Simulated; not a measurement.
# Al3C4: from a guess to a relaxed structure

Where does this trial cell of Al3C4 go when cell and atoms are let free?

Computed with an electronic-structure code (DFT PBE, scalar-relativistic, plane waves, PAW, unless a step's input says otherwise).

## Step 1: The starting structure

The structure is cubic, space group P-43m (No. 215). Conventional cell: a = 4.709 Å, b = 4.709 Å, c = 4.709 Å, α = 90.00°, β = 90.00°, γ = 90.00°. Al (site symmetry -42m) has 4 C at 2.13 Å in its first shell of neighbours. C (site symmetry 3m) is surrounded by 3 Al at 2.13 Å.

As a file:

```cif
data_structure
_symmetry_space_group_name_H-M 'P-43m'
_symmetry_Int_Tables_number 215
_cell_length_a 4.7086
_cell_length_b 4.7086
_cell_length_c 4.7086
_cell_angle_alpha 90.000
_cell_angle_beta 90.000
_cell_angle_gamma 90.000
_cell_volume 104.39
loop_
_atom_site_label
_atom_site_type_symbol
_atom_site_symmetry_multiplicity
_atom_site_Wyckoff_symbol
_atom_site_fract_x
_atom_site_fract_y
_atom_site_fract_z
_atom_site_occupancy
Al1 Al 3 d 0.00000 0.00000 0.50000 1
C1 C 4 e 0.72069 0.72069 0.72069 1
```

A structure generator made this guess: species swapped into a database cell of Ge3As4 (P-43m, No. 215), with Al on the Ge sites and C on the As sites. Lengths come from tabulated atomic sizes and are only a guess.

## Step 2: The guess as it stands, on a coarse mesh

File input.yaml:

```yaml
crystal:
  lattice:
    - [4.70855546, 0.0, 0.0]
    - [0.0, 4.70855546, 0.0]
    - [0.0, 0.0, 4.70855546]
  atoms:
    - { symbol: Al, position: [0.0, 0.0, 0.5] }
    - { symbol: Al, position: [0.5, 0.0, 0.0] }
    - { symbol: Al, position: [0.0, 0.5, 0.0] }
    - { symbol: C, position: [0.72068733, 0.72068733, 0.72068733] }
    - { symbol: C, position: [0.27931267, 0.27931267, 0.72068733] }
    - { symbol: C, position: [0.27931267, 0.72068733, 0.27931267] }
    - { symbol: C, position: [0.72068733, 0.27931267, 0.27931267] }
basis:
  ecutwfc: 420
kpoints:
  mp_grid: { grid: [4, 4, 4] }
hamiltonian:
  xc: pbe
scf:
  occupations: { method: gaussian, width: 0.1 }
  lower_state_search: "off"
output:
  forces: true
  stress: true
  eigenvalues: true
```

Run with:

```
dft run input.yaml --threads 1 --pin off --max-ram 2560MiB --backend cpu --events-out ev --progress --plain --runs-dir out
```

The log of the run, shortened:

```text
Warning: RAYON_NUM_THREADS=1 ignored (pool sized by the plan → 1); use --threads N
[...]
Pseudopotentials: kind: paw
Pseudopotential: Al, paw, valence charge 3, recommended cutoff 420 eV (normal), Al.paw
Pseudopotential: C, paw, valence charge 4, recommended cutoff 420 eV (normal), C.paw
Functional definition: PBE
[...]
Crystal: 7 atoms, lattice volume = 104.391 Å³
Basis set: ecut = 420 eV, 2007 PW (Γ), exchange–correlation on 64×64×64 points (8 copies of the dense FFT grid, shifted against one another)
Bands: 20, of which v1, the nominal top of the filled ones, is band 13 counted from 1 (12 counted from 0)
Symmetry: 24 space group operations
Space group: P-43m (ITA 215), of the structure as read, at distance tolerance 4.7e-5 Å
[...]
  atom   2  Al    -0.00000000    -0.00000000     0.00000000
  atom   3  Al    -0.00000000     0.00000000    -0.00000000
  atom   4  C      0.76471701     0.76471701     0.76471701
  atom   5  C     -0.76471701    -0.76471701     0.76471701
  atom   6  C     -0.76471701     0.76471701    -0.76471701
  atom   7  C      0.76471701    -0.76471701    -0.76471701
[...]
--- Stress (GPa, compression-positive) ---
      -15.215889      -0.000000      -0.000000
        0.000000     -15.215889       0.000000
        0.000000       0.000000     -15.215889
  P = ⅓ Tr σ = -15.2159 GPa (-152.159 kbar)
--- Band table (eV; the first three rows and the last of 10) ---
  k-point 0: bands = ["-7.5674", "-4.5208", "-4.5208", "-4.5208", "-0.2143", "-0.2143", "0.9468", "2.9828", "2.9828", "2.9828", "3.7369", "3.7369", "3.7369", "5.4050", "5.4050", "5.4050", "7.6132", "7.6132", "7.6132", "8.7016"]
[...]
```

It took 3 s on 1 thread of Arm Neoverse N1, shared host; peak memory 0.27 GiB.

The probe gives pressure -15.2 GPa, largest force 1.32 eV/Å, gap on this mesh none (metal). A cheap, loose relaxation comes first.

## Step 3: Spin check on a coarse mesh

File input.yaml:

```yaml
crystal:
  lattice:
    - [4.70855546, 0.0, 0.0]
    - [0.0, 4.70855546, 0.0]
    - [0.0, 0.0, 4.70855546]
  atoms:
    - { symbol: Al, position: [0.0, 0.0, 0.5] }
    - { symbol: Al, position: [0.5, 0.0, 0.0] }
    - { symbol: Al, position: [0.0, 0.5, 0.0] }
    - { symbol: C, position: [0.72068733, 0.72068733, 0.72068733], spin: 1.0 }
    - { symbol: C, position: [0.27931267, 0.27931267, 0.72068733], spin: 1.0 }
    - { symbol: C, position: [0.27931267, 0.72068733, 0.27931267], spin: 1.0 }
    - { symbol: C, position: [0.72068733, 0.27931267, 0.27931267], spin: 1.0 }
basis:
  ecutwfc: 420
kpoints:
  mp_grid: { grid: [4, 4, 4] }
hamiltonian:
  xc: pbe
scf:
  occupations: { method: gaussian, width: 0.1 }
  lower_state_search: "off"
output:
  forces: true
  stress: true
  eigenvalues: true
  populations: true
magnetization:
  spin_polarized: true
```

Run with:

```
dft run input.yaml --threads 1 --pin off --max-ram 2560MiB --backend cpu --events-out ev --progress --plain --runs-dir out
```

The log of the run, shortened:

```text
[...]
SCF converged after 25 iterations
Magnetization: -0.0002 μB (12.4999 up, 12.5001 down)
Absolute magnetization: 0.0002 μB (∫|ρ↑−ρ↓|, with the PAW one-centre terms)
Spin contamination: 0.0000 ħ² per cell (⟨S²⟩ above its minimum at these occupations)
[...]
Free energy (F): -2603.640418 eV
[...]
E sigma→0 (E₀):  -2603.622892 eV
Entropy (-TS):   -0.035052 eV (-5.007 meV/atom)
Fermi energy:    3.966067 eV
[...]
  P = ⅓ Tr σ = -15.2158 GPa (-152.158 kbar)
--- Band table (eV; the first three rows and the last of 20) ---
[... band rows left out ...]
[...]
--- Löwdin populations: 7 sites ---
  site symbol       q [e]    m [muB]
     0     Al      2.2463    -0.0000
     1     Al      2.2463    -0.0000
     2     Al      2.2463    -0.0000
     3      C      4.5208    -0.0000
     4      C      4.5208    -0.0000
     5      C      4.5208    -0.0000
     6      C      4.5208    -0.0000
  spilling = 0.007114 (of n_electrons = 25.000000)
```

Wall time 19 s (1 thread of Arm Neoverse N1, shared host); peak memory 0.3 GiB.

Per atom:

```csv
atom,Löwdin electrons
Al1,2.25
Al2,2.25
Al3,2.25
C4,4.52
C5,4.52
C6,4.52
C7,4.52
```

The Löwdin counts miss 0.18 of the 25 electrons, which the atomic orbitals do not span, so they are no charges.

The same cell is solved with trial moments on C. The largest site moment that stays is 0.00 μB and the cell's total 0.00 μB. The workflow keeps spin only above 0.25 μB on a site, so the next run goes without spin.

[end of part 1 of 3]
